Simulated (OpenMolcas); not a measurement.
# Mn⁴⁺ among point charges: CASSCF and CASPT2 levels and susceptibility, part 2 of 2

How does a field of 4 point charges split the states of Mn⁴⁺, and what χT follows?

OpenMolcas 26.06; ANO-RCC-VDZP, DKH2, active space 3 electrons in 5 orbitals (3d), orbitals: per spin and parity. Surroundings: 4 point charges of -2.4 e arranged as a tetrahedron (Td), 1.99 Å from the ion.

## (6) CASPT2: IPEA 0.25, imaginary shift 0.1 (closed shells correlated: 3s 3p)

Input file a.inp:

```
>>> COPY JOB001 $Project.JobIph
&CASPT2
Multistate=10 1 2 3 4 5 6 7 8 9 10
NoMult
Frozen=5
IPEA=0.25
Imaginary=0.1
MaxIter=60
WThr=0.0 0.3 0.05
PrWF=0.5
NoMix
>>> COPY JOB002 $Project.JobIph
&CASPT2
Multistate=40 1 2 3 4 5 6 7 8 9 10 11 12 13 14 15 16 17 18 19 20 21 22
23 24 25 26 27 28 29 30 31 32 33 34 35 36 37 38 39 40
NoMult
Frozen=5
IPEA=0.25
Imaginary=0.1
MaxIter=60
WThr=0.0 0.3 0.05
PrWF=0.5
NoMix
```

Run with:

```console
OMP_NUM_THREADS=1 MOLCAS_MEM=1689 MOLCAS_PROJECT=a pymolcas a.inp > a.log
```

The program printed:

```text
Orbital specifications:
      -----------------------

      Symmetry species                           1
                                                 a
      Frozen orbitals                            5
      Inactive orbitals                          4
      Active orbitals                            5
      Secondary orbitals                        20
      Deleted orbitals                           0
      Number of basis functions                 34
Type of calculation                        SS-CASPT2
      Fock operator                              state-specific
      IPEA shift                                 0.25
      Real shift                                 0.00
      Imaginary shift                            0.10
      The input orbitals will be transformed to quasi-canonical
Reference energy:       -1163.7698031877
      E2 (Non-variational):      -0.2279608368
      Shift correction:          -0.0000528575
      E2 (Variational):          -0.2280136943
      Total energy:           -1163.9978168820
      Residual norm:              0.0000001993
      Reference weight:           0.96777
      Contributions to the CASPT2 correlation energy
      Active & Virtual Only:         -0.0115761747
      One Inactive Excited:          -0.0997339658
      Two Inactive Excited:          -0.1166506963
Reference energy:       -1163.7698031877
      E2 (Non-variational):      -0.2287116851
      Shift correction:          -0.0000537011
      E2 (Variational):          -0.2287653861
      Total energy:           -1163.9985685739
      Residual norm:              0.0000002380
      Reference weight:           0.96752
      Contributions to the CASPT2 correlation energy
      Active & Virtual Only:         -0.0117341291
      One Inactive Excited:          -0.1000594201
      Two Inactive Excited:          -0.1169181359
::    CASPT2 Root  1     Total energy:  -1163.99781688
::    CASPT2 Root  2     Total energy:  -1163.99856857
::    CASPT2 Root  3     Total energy:  -1163.99762524
::    CASPT2 Root  4     Total energy:  -1163.99261253
::    CASPT2 Root  5     Total energy:  -1163.99521704
::    CASPT2 Root  6     Total energy:  -1163.99536476
::    CASPT2 Root  7     Total energy:  -1163.98606597
::    CASPT2 Root  8     Total energy:  -1163.91832933
::    CASPT2 Root  9     Total energy:  -1163.91833294
::    CASPT2 Root 10     Total energy:  -1163.91820892
Orbital specifications:
      -----------------------

      Symmetry species                           1
                                                 a
      Frozen orbitals                            5
      Inactive orbitals                          4
      Active orbitals                            5
      Secondary orbitals                        20
      Deleted orbitals                           0
      Number of basis functions                 34
Type of calculation                        SS-CASPT2
      Fock operator                              state-specific
      IPEA shift                                 0.25
      Real shift                                 0.00
      Imaginary shift                            0.10
      The input orbitals will be transformed to quasi-canonical
Reference energy:       -1163.6751106086
      E2 (Non-variational):      -0.2380194870
      Shift correction:          -0.0000625611
      E2 (Variational):          -0.2380820481
      Total energy:           -1163.9131926567
      Residual norm:              0.0000002079
      Reference weight:           0.96511
      Contributions to the CASPT2 correlation energy
      Active & Virtual Only:         -0.0136888502
      One Inactive Excited:          -0.1050842875
      Two Inactive Excited:          -0.1192463493
Reference energy:       -1163.6751106086
      E2 (Non-variational):      -0.2380082537
      Shift correction:          -0.0000625191
      E2 (Variational):          -0.2380707728
      Total energy:           -1163.9131813814
      Residual norm:              0.0000002079
      Reference weight:           0.96511
      Contributions to the CASPT2 correlation energy
      Active & Virtual Only:         -0.0136906383
      One Inactive Excited:          -0.1050722451
      Two Inactive Excited:          -0.1192453703
::    CASPT2 Root  1     Total energy:  -1163.91319266
::    CASPT2 Root  2     Total energy:  -1163.91318138
::    CASPT2 Root  3     Total energy:  -1163.91397886
::    CASPT2 Root  4     Total energy:  -1163.91400617
::    CASPT2 Root  5     Total energy:  -1163.91398646
::    CASPT2 Root  6     Total energy:  -1163.91216758
::    CASPT2 Root  7     Total energy:  -1163.91216735
::    CASPT2 Root  8     Total energy:  -1163.91217388
::    CASPT2 Root  9     Total energy:  -1163.91132694
::    CASPT2 Root 10     Total energy:  -1163.88670882
::    CASPT2 Root 11     Total energy:  -1163.88671436
::    CASPT2 Root 12     Total energy:  -1163.88664066
::    CASPT2 Root 13     Total energy:  -1163.87902348
::    CASPT2 Root 14     Total energy:  -1163.87905534
::    CASPT2 Root 15     Total energy:  -1163.87907572
::    CASPT2 Root 16     Total energy:  -1163.87813104
::    CASPT2 Root 17     Total energy:  -1163.87844869
::    CASPT2 Root 18     Total energy:  -1163.87880727
::    CASPT2 Root 19     Total energy:  -1163.87881102
::    CASPT2 Root 20     Total energy:  -1163.87878933
::    CASPT2 Root 21     Total energy:  -1163.87550555
::    CASPT2 Root 22     Total energy:  -1163.87550982
::    CASPT2 Root 23     Total energy:  -1163.87553618
::    CASPT2 Root 24     Total energy:  -1163.88179867
::    CASPT2 Root 25     Total energy:  -1163.88153075
::    CASPT2 Root 26     Total energy:  -1163.87974299
::    CASPT2 Root 27     Total energy:  -1163.87976764
::    CASPT2 Root 28     Total energy:  -1163.87974542
::    CASPT2 Root 29     Total energy:  -1163.80431477
::    CASPT2 Root 30     Total energy:  -1163.80413719
```

This run: 4.6 s of run time, 1 thread of Arm Neoverse V1, shared host.

SS-CASPT2: lowest energy less the reference's lowest, -0.2282 hartree; reference weights 0.960 to 0.968.

Spin-free states, with their symmetry labels:

| state | degeneracy | E (cm-1) | free-ion L (%) |
| --- | --- | --- | --- |
| 4T1 | 3 | 0 | F (100) |
| 4T2 | 3 | 791 | F (100) |
| 4A2 | 1 | 2620 | F (100) |
| 4T1 | 3 | 17495 | P (100) |
| 2T2 | 3 | 18439 | G (99) |
| 2E | 2 | 18615 | G (94) |
| 2T1 | 3 | 18838 | G (97) |
| 2A1 | 1 | 19023 | G (100) |
| 2T1 | 3 | 24431 | P (63) |
| 2E | 2 | 25533 | D (97) |
| 2T2 | 3 | 25953 | D (93) |
| 2T1 | 3 | 26107 | H (99) |
| 2T2 | 3 | 26162 | H (94) |
| 2E | 2 | 26274 | H (95) |
| 2T1 | 3 | 26883 | H (63) |
| 2T1 | 3 | 42523 | F (100) |
| 2T2 | 3 | 42690 | F (100) |
| 2A2 | 1 | 42845 | F (100) |
| 2T2 | 3 | 66329 | D (100) |
| 2E | 2 | 66692 | D (100) |

With spin-orbit coupling:

```csv
E (cm-1),Degeneracy,Label,2S+1,g
0,4,Γ8,4,
210,2,Γ7,4,1.81 1.81 1.81
580,4,Γ8,4,
1000,2,Γ6,4,1.34 1.34 1.34
1260,2,Γ7,4,3.81 3.81 3.81
1340,4,Γ8,4,
1600,2,Γ6,4,0.66 0.66 0.66
1750,4,Γ8,4,
3350,4,Γ8,4,
17700,2,Γ6,4,2.66 2.66 2.66
17860,4,Γ8,4,
18290,2,Γ7,4,2.66 2.66 2.66
18290,4,Γ8,4,
18720,2,Γ7,2,2.63 2.63 2.63
18860,4,Γ8,2,
19180,2,Γ6,2,1.93 1.93 1.93
19420,4,Γ8,2,
19570,4,Γ8,2,
19690,2,Γ6,2,3.90 3.90 3.90
24840,2,Γ6,2,1.56 1.56 1.56
24840,4,Γ8,2,
26120,4,Γ8,2,
26470,4,Γ8,2,
26630,4,Γ8,2,
```

Powder χT (cm³ K/mol): 0.12 at 2 K, 0.12 at 5 K, 0.13 at 10 K, 0.15 at 20 K, 0.19 at 50 K, 0.28 at 100 K, 0.39 at 150 K, 0.50 at 200 K, 0.61 at 250 K, 0.72 at 300 K.

A ligand-field fit to the states below 45000 cm-1 gives 10Dq = -1320 cm-1, B = 1172 cm-1 and C = 4633 cm-1 (C/B = 3.95), with a deviation of 567 cm-1.

## (7) The methods side by side

A. CASSCF
B. SS-CASPT2, IPEA 0.25, imaginary shift 0.1 (closed shells correlated: 3s 3p)

| method | ground state | first state of that spin (cm-1) | first gap with spin-orbit (cm-1) | χT at 300 K |
| --- | --- | --- | --- | --- |
| A | 4T1 | 4T2 1046 | 183.1 | 0.76 |
| B | 4T1 | 4T2 791.3 | 209.3 | 0.72 |

## (8) Results

What follows sums up all 2 parts.

```
                                            quantity                                                                        value
                                              method  SS-CASPT2, IPEA 0.25, imaginary shift 0.1 (closed shells correlated: 3s 3p)
                              spin-free ground state                                              4T1, 3-fold in its orbital part
first state of the same spin within the active space                                                              4T2 at 791 cm⁻¹
                                        lowest level                                                                    4-fold Γ8
                                          next level                                                                   209.3 cm⁻¹
                                         χT at 300 K                                                               0.72 cm³ K/mol
                           effective moment at 300 K                                                                      2.41 μB
```

Cost by method:

| method | time of its own steps | time with the reference |
| --- | --- | --- |
| A. CASSCF | 11 s | 11 s |
| B. SS-CASPT2, IPEA 0.25, imaginary shift 0.1, +3s 3p | 4.6 s | 16 s |

Times are of one thread on a shared host.

**Reading.** The spin-free ground state (4T1) comes to 100 % from free-ion F terms and keeps the highest spin of the shell. χT at 300 K is 0.72, against 1.88 cm³ K/mol for the spin alone, so spin-orbit coupling lowers it. A ligand-field fit to the states below 45000 cm-1 gives 10Dq = -1320 cm-1, B = 1172 cm-1 and C = 4633 cm-1 (C/B = 3.95), with a deviation of 567 cm-1. CASPT2 does not keep the components of a term degenerate, and the means are used. The field of point charges can differ much from that of real complexes. This is an electrostatic model: the charges have no orbitals.
